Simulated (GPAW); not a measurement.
The system is TaN.

```
CELL_PARAMETERS angstrom
0.00000 2.17900 2.17900
2.17900 0.00000 2.17900
2.17900 2.17900 0.00000
ATOMIC_POSITIONS crystal
Ta 0.50000 0.50000 0.50000
N 0.00000 0.00000 0.00000
```

Base run:

```yaml
Program: GPAW 26.7.0
Functional: PBE
Potentials_or_basis: GPAW PAW data sets (gpaw-data 1.2.1)
Cutoff: 600 eV
Basis: pw
k_mesh: 7 × 7 × 7
Occupations: gaussian, width 0.05 eV
Spin: collinear spin, ferromagnetic start
Starting_moments: "[2.0, 0.0] μB"
Fixed_moment: 2 μB
Hubbard_terms: Ta d U = 2 eV
```

Its results: pressure 41.8 GPa; net moment 2.00 μB per cell.

Question: The run is repeated on the same cell with these changes: fixed moment from 2 μB to none; start of the occupation matrix from atoms to random. What comes out?

Answer: Pressure 13.3 GPa; net moment 0.00 μB per cell.

Caveats: the cutoff is short for stress and forces, so pressures can be off by a GPa or more; the pressure on the cell as given is tens of GPa (some runs); the total moment is fixed, so each spin has its own Fermi level (some runs); the occupation matrix was held by a function in the script for the first cycles and then freed (some runs); the end state hangs on it (some runs).

Of two timed runs behind this (inputs of 2 atoms), the shorter took 35 s of wall time and the longer 14 min, on one thread of AMD EPYC 7571 or AMD EPYC 7R43 (Zen 3). The hosts were shared with other jobs, which can slow a run.
